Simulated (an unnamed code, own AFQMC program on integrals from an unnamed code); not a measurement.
# GeO (triplet): AFQMC on the coupled-cluster ladder at distance Ge1–O2 = 2.588 Å, cc-pVDZ, part 2 of 2

unnamed code, Gaussian basis, and an in-house AFQMC program on its integrals; all values are calculated; cc-pVDZ, frozen cores. The steps go on from the part before.

## (9) CCSDT(Q) on UHF

File in.yaml:

```yaml
crystal:
  periodic: [false, false, false]
  atoms:
    - {symbol: Ge, position_ang: [0.000000, 0.000000, 0.000000]}
    - {symbol: O, position_ang: [0.000000, 0.000000, 2.588000]}
basis:
  gaussian: {orbitals: cc-pVDZ}
magnetization: {spin_polarized: true, initial_magnetization: 2}
correlation: {method: ccsdt_q, electrons: outside_noble_gas}
```

Run with:

```console
dft run in.yaml --threads 1 --pin off --events-out ev --progress --plain --max-ram 1382MiB
```

The program printed, shortened:

```text
Functional definition: HF
  name "HF"
  cite "Fock, Z. Phys. 61, 126 (1930) doi:10.1007/BF01340294"
  parent pbe
[...]
726 factors; integrals over basis functions are off by at most 1.2e-7 eV
[...]
mean field -58506.56771333 eV, -2150.0767062889 hartree, gradient 1.2e-6 eV, S^2 2.732278; 52 other end points of the search recorded, 0 dependent functions left out
determinant -58506.56771333 eV, -2150.0767062889 hartree, with singles and doubles -58512.11264759 eV, -2150.2804788643 hartree
determinant -58506.52722857 eV, -2150.0752185014 hartree, with singles and doubles -58511.72389289 eV, -2150.2661923926 hartree
determinant -58506.51192113 eV, -2150.0746559633 hartree, with singles and doubles -58512.01477238 eV, -2150.2768820167 hartree
determinant -58506.24942279 eV, -2150.0650093274 hartree, with singles and doubles -58511.21151157 eV, -2150.2473627265 hartree
[...]
determinant -58505.63742889 eV, -2150.0425189664 hartree, with singles and doubles -58512.05404450 eV, -2150.2783252405 hartree
determinant -58505.29481269 eV, -2150.0299280531 hartree, with singles and doubles -58512.02841863 eV, -2150.2773835074 hartree
determinant -58505.81957281 eV, -2150.0492126320 hartree, with singles and doubles -58512.16664368 eV, -2150.2824631840 hartree
15 core orbitals not correlated: weight in the atoms' cores, before any rotation towards them, 1.000 or more for the frozen orbitals, at most 0.000 for the correlated occupied ones
reference -58506.56771333 eV, -2150.0767062889 hartree; 6, 4 occupied and 20, 22 virtual orbitals, 726 factors
second order -4.26700960 eV of doubles, -0.00000000 eV of singles
cycle   1  -4.85952499 eV  change   -5.9e-1 eV  update   9.5e-2
[...]
cycle  15  -6.10675908 eV  change   -2.0e-7 eV  update   1.3e-7
perturbative correction -0.16614243 eV, -0.0061056218 hartree
Total energy: -58512.84061484 eV, -2150.3072311676 hartree
```

Run time: 33 s. Hardware: 1 thread of Intel Xeon 6975P-C (Granite Rapids), shared host.

From the report: ⟨S²⟩ of the determinant 2.732 (pure triplet: 2.00); correlation -6.2729 eV; T1 0.128; largest double amplitude 0.30. The determinant is far from a pure spin state, so its energy mixes those of several spin states (harmless only where they are near-degenerate, as at dissociation).

## (10) Phaseless AFQMC, CISD trial on UHF

It reads the integrals that the CCSD(T) run on this determinant wrote.

Run with:

```console
afqmc ham --method phaseless --trial cisd --walkers 70 --populations 1 --least-time 40 --time-step 0.005 --steps-per-block 50 --equilibration-blocks 40 --max-blocks 300 --target-error 0.00076 --factor-cut 1e-05 --start spin_pure --seed 8335 --release-times 0.24,0.51,0.99,1.62,2.4 --release-step 0.03 --release-every 4 --taylor-order 6
```

The program printed:

```text
orbitals 26  electrons 6 4  factors 166 of 458
reference energy -2150.07670305 Eh
CCSD correlation -0.20764777 Eh in 21 cycles, weight of the determinant in the CISD state 0.7109
energy of the start -2150.249791 Eh
 block  time / (1/Eh)  mean weight  energy / Eh
     1     0.250  1.0017  -2150.267498
     2     0.500  0.9990  -2150.273478
     3     0.750  1.0013  -2150.282020
     4     1.000  0.9994  -2150.285392
     5     1.250  1.0012  -2150.280888
     6     1.500  1.0001  -2150.283534
     7     1.750  0.9999  -2150.286175
     8     2.000  1.0033  -2150.297619
     9     2.250  0.9986  -2150.297921
    10     2.500  1.0004  -2150.289385
    17     4.250  0.9982  -2150.287022
    25     6.250  0.9993  -2150.300780
    33     8.250  1.0010  -2150.292959
    41    10.250  1.0019  -2150.293639
    49    12.250  1.0029  -2150.286835
    57    14.250  0.9997  -2150.304573
    65    16.250  1.0000  -2150.297771
    73    18.250  0.9982  -2150.310009
    81    20.250  1.0016  -2150.317486
    89    22.250  0.9977  -2150.299307
    97    24.250  0.9973  -2150.299667
   105    26.250  1.0033  -2150.292562
   113    28.250  0.9979  -2150.297201
   121    30.250  0.9984  -2150.292181
   129    32.250  1.0026  -2150.293763
   137    34.250  0.9989  -2150.305034
   145    36.250  1.0000  -2150.281728
   153    38.250  1.0016  -2150.286480
   161    40.250  1.0015  -2150.297458
   169    42.250  0.9997  -2150.287276
   177    44.250  1.0007  -2150.291383
   185    46.250  1.0012  -2150.294378
   193    48.250  0.9985  -2150.288388
   201    50.250  0.9994  -2150.302897
   209    52.250  0.9980  -2150.284572
   217    54.250  0.9986  -2150.294636
   225    56.250  0.9996  -2150.292889
   233    58.250  1.0017  -2150.307385
   241    60.250  1.0000  -2150.307850
   249    62.250  1.0011  -2150.310567
   257    64.250  1.0013  -2150.291890
   265    66.250  1.0001  -2150.292263
   273    68.250  1.0015  -2150.290081
   281    70.250  0.9984  -2150.282145
   289    72.250  1.0010  -2150.283531
   297    74.250  0.9981  -2150.300781
   305    76.250  0.9998  -2150.302086
   313    78.250  0.9986  -2150.314210
   321    80.250  0.9974  -2150.322018
   329    82.250  0.9998  -2150.309033
   337    84.250  1.0008  -2150.304310
blocks merged  error / Eh  count
     1  0.000545  300
     2  0.000674  150
     4  0.000730  75
     8  0.000809  37
    16  0.000971  18
    32  0.001163  9
released: time / (1/Eh)  energy / Eh  error  mean overlap
  0.24  -2150.298159  0.000920  1.0017
  0.51  -2150.299961  0.001292  1.0022
  0.99  -2150.301753  0.001239  0.9954
  1.62  -2150.302416  0.001424  0.9880
  2.40  -2150.302594  0.001887  0.9854
energy -2150.298477 +/- 0.000971 Eh
```

Energy -58512.6024 ± 0.0264 eV. Caveats: constraint bias not in the error; large difference.

## (11) Phaseless AFQMC, single-determinant trial on UHF

It reads the integrals that the CCSD(T) run on this determinant wrote.

Run with:

```console
afqmc ham --method phaseless --trial hf --walkers 140 --populations 1 --least-time 40 --time-step 0.005 --steps-per-block 20 --equilibration-blocks 160 --max-blocks 600 --target-error 0.00228 --factor-cut 1e-05 --start spin_pure --seed 5738 --taylor-order 6
```

The program printed:

```text
orbitals 26  electrons 6 4  factors 166 of 458
reference energy -2150.07670305 Eh
CCSD correlation -0.20764777 Eh in 21 cycles, weight of the determinant in the CISD state 0.7109
energy of the start -2150.091173 Eh
 block  time / (1/Eh)  mean weight  energy / Eh
     1     0.100  0.9997  -2150.148218
     2     0.200  1.0009  -2150.181860
     3     0.300  1.0004  -2150.199760
     4     0.400  1.0004  -2150.225030
     5     0.500  1.0005  -2150.226079
     6     0.600  1.0010  -2150.221686
     7     0.700  0.9996  -2150.235280
     8     0.800  1.0019  -2150.244654
     9     0.900  1.0000  -2150.260795
    10     1.000  1.0003  -2150.260741
    15     1.500  1.0000  -2150.277397
    29     2.900  1.0001  -2150.313667
    43     4.300  1.0005  -2150.290315
    57     5.700  1.0024  -2150.298773
    71     7.100  1.0010  -2150.286612
    85     8.500  1.0001  -2150.300249
    99     9.900  0.9992  -2150.306006
   113    11.300  1.0026  -2150.297715
   127    12.700  1.0004  -2150.294000
   141    14.100  1.0015  -2150.308280
   155    15.500  0.9994  -2150.271125
   169    16.900  0.9996  -2150.280063
   183    18.300  1.0005  -2150.295222
   197    19.700  0.9985  -2150.305090
   211    21.100  0.9942  -2150.275153
   225    22.500  0.9994  -2150.278701
   239    23.900  0.9994  -2150.287021
   253    25.300  1.0008  -2150.290745
   267    26.700  1.0000  -2150.275420
   281    28.100  1.0005  -2150.304034
   295    29.500  1.0007  -2150.283960
   309    30.900  1.0001  -2150.280141
   323    32.300  0.9989  -2150.318204
   337    33.700  0.9987  -2150.313547
   351    35.100  0.9997  -2150.308327
   365    36.500  0.9938  -2150.299904
   379    37.900  1.0003  -2150.288770
   393    39.300  0.9999  -2150.283708
   407    40.700  1.0024  -2150.271825
   421    42.100  1.0003  -2150.258704
   435    43.500  0.9999  -2150.337399
   449    44.900  1.0011  -2150.274886
   463    46.300  1.0010  -2150.287386
   477    47.700  1.0001  -2150.276466
   491    49.100  1.0011  -2150.308230
   505    50.500  0.9987  -2150.273789
   519    51.900  1.0003  -2150.292499
   533    53.300  1.0005  -2150.275609
   547    54.700  0.9990  -2150.300860
   561    56.100  1.0005  -2150.306711
blocks merged  error / Eh  count
     1  0.000898  410
     2  0.001197  205
     4  0.001572  102
     8  0.001992  51
    16  0.002171  25
    32  0.002596  12
energy -2150.294599 +/- 0.002171 Eh
```

Energy -58512.4969 ± 0.0591 eV. Caveats: constraint bias not in the error; large difference.

## (12) AFQMC on the ladder

On the UHF determinant, counted from CCSDT(Q) (a yardstick, not exact):

```csv
level,energy (eV),from CCSDT(Q) (kJ/mol),statistical error (kJ/mol)
HF,-58506.5676,+605.3,
MP2,-58510.8346,+193.5,
CCSD,-58512.2180,+60.1,
CCSD(T),-58512.4484,+37.8,
CCSDT(Q),-58512.8406,0.0,
"Phaseless AFQMC, CISD trial, step 0.005, 70 walkers",-58512.6024,+23.0,2.6
"Phaseless AFQMC, single-determinant trial, step 0.005, 140 walkers",-58512.4969,+33.2,5.7
```

The functionals' totals stand on their own zeros and serve differences with other points: PBE -58548.876 eV; r2SCAN -58558.037 eV; PBE0 -58549.924 eV; B3LYP -58560.668 eV; wB97M-V -58555.524 eV; B2PLYP -58546.189 eV.

## (13) Results

This closing draws on all 2 parts.

| quantity | value |
| --- | --- |
| CCSD(T) on UHF from CCSDT(Q) | +37.8 kJ/mol |
| Phaseless AFQMC, CISD trial on UHF from CCSDT(Q) | +23.0 ± 2.6 kJ/mol |
| Phaseless AFQMC, single-determinant trial on UHF from CCSDT(Q) | +33.2 ± 5.7 kJ/mol |

What this shows: On UHF the phaseless walk with the CISD trial lies +23.0 kJ/mol from CCSDT(Q), 9 times its error bar. Error bars are statistical and leave out the constraint, the time step and what remains of the start.
